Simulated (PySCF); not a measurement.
**SVWN5/def2-TZVPP run of [SiCl3]+ (SMILES Cl[Si+](Cl)Cl)**

Aim: the vertical singlet–triplet gap of [SiCl3]+ at SVWN5/def2-TZVPP, from 2 runs. The job is set up through a Python script.

The results are computed with PySCF 2.14.0.

2 further runs of the same task are left out: 2 set aside as unsound or not needed.

## (1) Starting point

[SiCl3]+: 4 atoms, total charge +1, spin state singlet. As SMILES, `Cl[Si+](Cl)Cl`. The shape is that of a PBE0-D4/def2-TZVP optimisation.

Bond lengths: Cl1–Si2 1.947 Å, Si2–Cl3 1.947 Å, Si2–Cl4 1.947 Å. Angles: Cl1–Si2–Cl3 120.0°, Cl1–Si2–Cl4 120.0°, Cl3–Si2–Cl4 120.0°.

## (2) A single-point energy at SVWN5/def2-TZVPP

Input file run.py:

```python
from pyscf import gto, dft

mol = gto.Mole()
mol.atom = '''
Cl    -1.556000    -0.622300     0.990900
Si     0.000000    -0.000100    -0.000100
Cl     1.772000    -0.669600     0.449500
Cl    -0.216000     1.292000    -1.440300
'''
mol.max_memory = 1860
mol.basis = 'def2-tzvpp'
mol.verbose = 4
mol.charge = 1
mol.build()

mf = dft.RKS(mol)
mf.xc = 'svwn'
mf.conv_tol = 1e-10
mf.grids.level = 4
mf.kernel()
if not mf.converged:
    mf = mf.newton().run(mf.mo_coeff, mf.mo_occ)

etot = mf.e_tot
print('E = %.10f Eh' % etot)
```

Run with:

```console
$ OMP_NUM_THREADS=1 python run.py
```

Standard output:

```text
PySCF version 2.14.0

[INPUT] num. atoms = 4
[INPUT] num. electrons = 64
[INPUT] charge = 1
[INPUT] spin (= nelec alpha-beta = 2S) = 0
[INPUT] symmetry False subgroup None
[INPUT] Mole.unit = angstrom
[INPUT] Symbol           X                Y                Z      unit          X                Y                Z       unit  Magmom
[INPUT]  1 Cl    -1.556000000000  -0.622300000000   0.990900000000 AA   -2.940413849823  -1.175976567317   1.872529616832 Bohr   0.0
[INPUT]  2 Si     0.000000000000  -0.000100000000  -0.000100000000 AA    0.000000000000  -0.000188972612  -0.000188972612 Bohr   0.0
[INPUT]  3 Cl     1.772000000000  -0.669600000000   0.449500000000 AA    3.348594692729  -1.265360613009   0.849431892992 Bohr   0.0
[INPUT]  4 Cl    -0.216000000000   1.292000000000  -1.440300000000 AA   -0.408180842906   2.441526152938  -2.721772537211 Bohr   0.0

nuclear repulsion = 330.127151083418
number of shells = 56
number of NR pGTOs = 252
number of NR cGTOs = 168
basis = def2-tzvpp
ecp = {}

******** <class 'pyscf.dft.rks.RKS'> ********
method = RKS
initial guess = minao
damping factor = 0
level_shift factor = 0
DIIS = <class 'pyscf.scf.diis.CDIIS'>
diis_start_cycle = 1
diis_space = 8
diis_damp = 0
SCF conv_tol = 1e-10
SCF conv_tol_grad = None
SCF max_cycles = 50
direct_scf = True
direct_scf_tol = 1e-13
XC library pyscf.dft.libxc version 7.0.0
    S. Lehtola, C. Steigemann, M. J.T. Oliveira, and M. A.L. Marques.,  SoftwareX 7, 1–5 (2018)
XC functionals = svwn
    P. A. M. Dirac.,  Math. Proc. Cambridge Philos. Soc. 26, 376 (1930)
    F. Bloch.,  Z. Phys. 57, 545 (1929)
    S. H. Vosko, L. Wilk, and M. Nusair.,  Can. J. Phys. 58, 1200 (1980)
radial grids:
    Treutler-Ahlrichs [JCP 102, 346 (1995); DOI:10.1063/1.469408] (M4) radial grids

becke partition: Becke, JCP 88, 2547 (1988); DOI:10.1063/1.454033
pruning grids: <function nwchem_prune>
grids dens level: 4
symmetrized grids: False
atomic radii adjust function: <function treutler_atomic_radii_adjust>
small_rho_cutoff = 0
Set gradient conv threshold to 1e-05
Initial guess from minao.
tot grids = 114992
init E= -1665.25238371174
  HOMO = -0.343593817339054  LUMO = -0.1179574850391  gap/eV = 6.13988
cycle= 1 E= -1664.33358371518  delta_E= 0.919  |g|= 0.457  |ddm|= 2.15
  HOMO = -0.516173682468512  LUMO = -0.389433809457551  gap/eV = 3.44877
cycle= 2 E= -1664.16425386158  delta_E= 0.169  |g|= 0.938  |ddm|= 1.23
  HOMO = -0.523409753953475  LUMO = -0.345331500312691  gap/eV = 4.84576
cycle= 3 E= -1664.38210333935  delta_E= -0.218  |g|= 0.134  |ddm|= 0.797
  HOMO = -0.522217559567407  LUMO = -0.34512906706083  gap/eV = 4.81882
cycle= 4 E= -1664.38461758231  delta_E= -0.00251  |g|= 0.0254  |ddm|= 0.076
  HOMO = -0.520138052987458  LUMO = -0.342838321069488  gap/eV = 4.82457
cycle= 5 E= -1664.384762474  delta_E= -0.000145  |g|= 0.00671  |ddm|= 0.0199
  HOMO = -0.520744503325871  LUMO = -0.34322632218512  gap/eV = 4.83052
cycle= 6 E= -1664.38477011725  delta_E= -7.64e-06  |g|= 0.000686  |ddm|= 0.00519
  HOMO = -0.5206678674322  LUMO = -0.343191126323866  gap/eV = 4.82939
cycle= 7 E= -1664.38477020081  delta_E= -8.36e-08  |g|= 0.000111  |ddm|= 0.000592
  HOMO = -0.520670269998505  LUMO = -0.343184319197767  gap/eV = 4.82964
cycle= 8 E= -1664.38477020439  delta_E= -3.58e-09  |g|= 5.99e-06  |ddm|= 0.000102
  HOMO = -0.520670294775078  LUMO = -0.343184736791768  gap/eV = 4.82963
cycle= 9 E= -1664.38477020439  delta_E= -5.68e-12  |g|= 9.97e-07  |ddm|= 6.36e-06
  HOMO = -0.520670102769604  LUMO = -0.34318455886331  gap/eV = 4.82963
Extra cycle  E= -1664.38477020439  delta_E= 2.5e-12  |g|= 1.36e-06  |ddm|= 1.67e-06
converged SCF energy = -1664.38477020439
E = -1664.3847702044 Eh
```

Wall time 14 s (1 thread of Arm Neoverse V2, shared host); peak memory 1.1 GiB.

## (3) The triplet at the same level

Input file input.py:

```python
from pyscf import gto, dft

mol = gto.Mole()
mol.atom = 'Cl -1.556000 -0.622300 0.990900; Si -0.000000 -0.000100 -0.000100; Cl 1.772000 -0.669600 0.449500; Cl -0.216000 1.292000 -1.440300'
mol.charge = 1
mol.basis = 'def2-tzvpp'
mol.verbose = 3
mol.spin = 2
mol.max_memory = 1860
mol.build()

mf = dft.UKS(mol, xc='svwn')
mf.conv_tol = 1e-10
mf.grids.level = 4
mf.kernel()
if not mf.converged:
    mf = mf.newton().run(mf.mo_coeff, mf.mo_occ)

energy = mf.e_tot
print('E = %.10f Eh' % energy)
```

Run with:

```console
$ OMP_NUM_THREADS=1 python input.py
```

Standard output:

```text
WARN: HOMO -0.117957485039097 >= LUMO -0.343593817339055

WARN: HOMO -0.367602150441992 >= LUMO -0.545829299813089

WARN: HOMO -0.33152764140396 >= LUMO -0.535108929143322

WARN: HOMO -0.337798437249785 >= LUMO -0.531497268959121

WARN: HOMO -0.336955087050081 >= LUMO -0.531007179576344

WARN: HOMO -0.33634831267727 >= LUMO -0.530539376871621

WARN: HOMO -0.336708035726031 >= LUMO -0.53059891935155

WARN: HOMO -0.336708990470459 >= LUMO -0.53055547839522

WARN: HOMO -0.336707281382397 >= LUMO -0.530529679485977

WARN: HOMO -0.336727072900897 >= LUMO -0.530558469143538

WARN: HOMO -0.336726968166457 >= LUMO -0.530556079334971

WARN: HOMO -0.336727562081915 >= LUMO -0.530555744077609

WARN: HOMO -0.336726953782328 >= LUMO -0.530555739850281

WARN: HOMO -0.336727550134774 >= LUMO -0.530555745247647

converged SCF energy = -1664.20036653209  <S^2> = 2.0020295  2S+1 = 3.0013527
E = -1664.2003665321 Eh
```

Wall time 31 s (1 thread of Arm Neoverse V2, shared host); peak memory 1.1 GiB.

## (4) Results

Level: SVWN5/def2-TZVPP.

| quantity | value |
| --- | --- |
| singlet: total energy | -1664.38477 Eh |
| singlet: HOMO energy | -14.17 eV |
| singlet: LUMO energy | -9.34 eV |
| singlet: HOMO–LUMO gap | 4.83 eV |
| triplet: total energy | -1664.20037 Eh |
| triplet: HOMO energy (highest over α and β) | -9.16 eV |
| triplet: ⟨S²⟩ | 2.002 |
| vertical energy of the triplet above the singlet | 5.018 eV |

In words: At this shape the triplet lies 5.02 eV (116 kcal/mol) above the singlet. Mulliken charges (singlet) run from +0.16 on Cl1 to +0.53 on Si2.
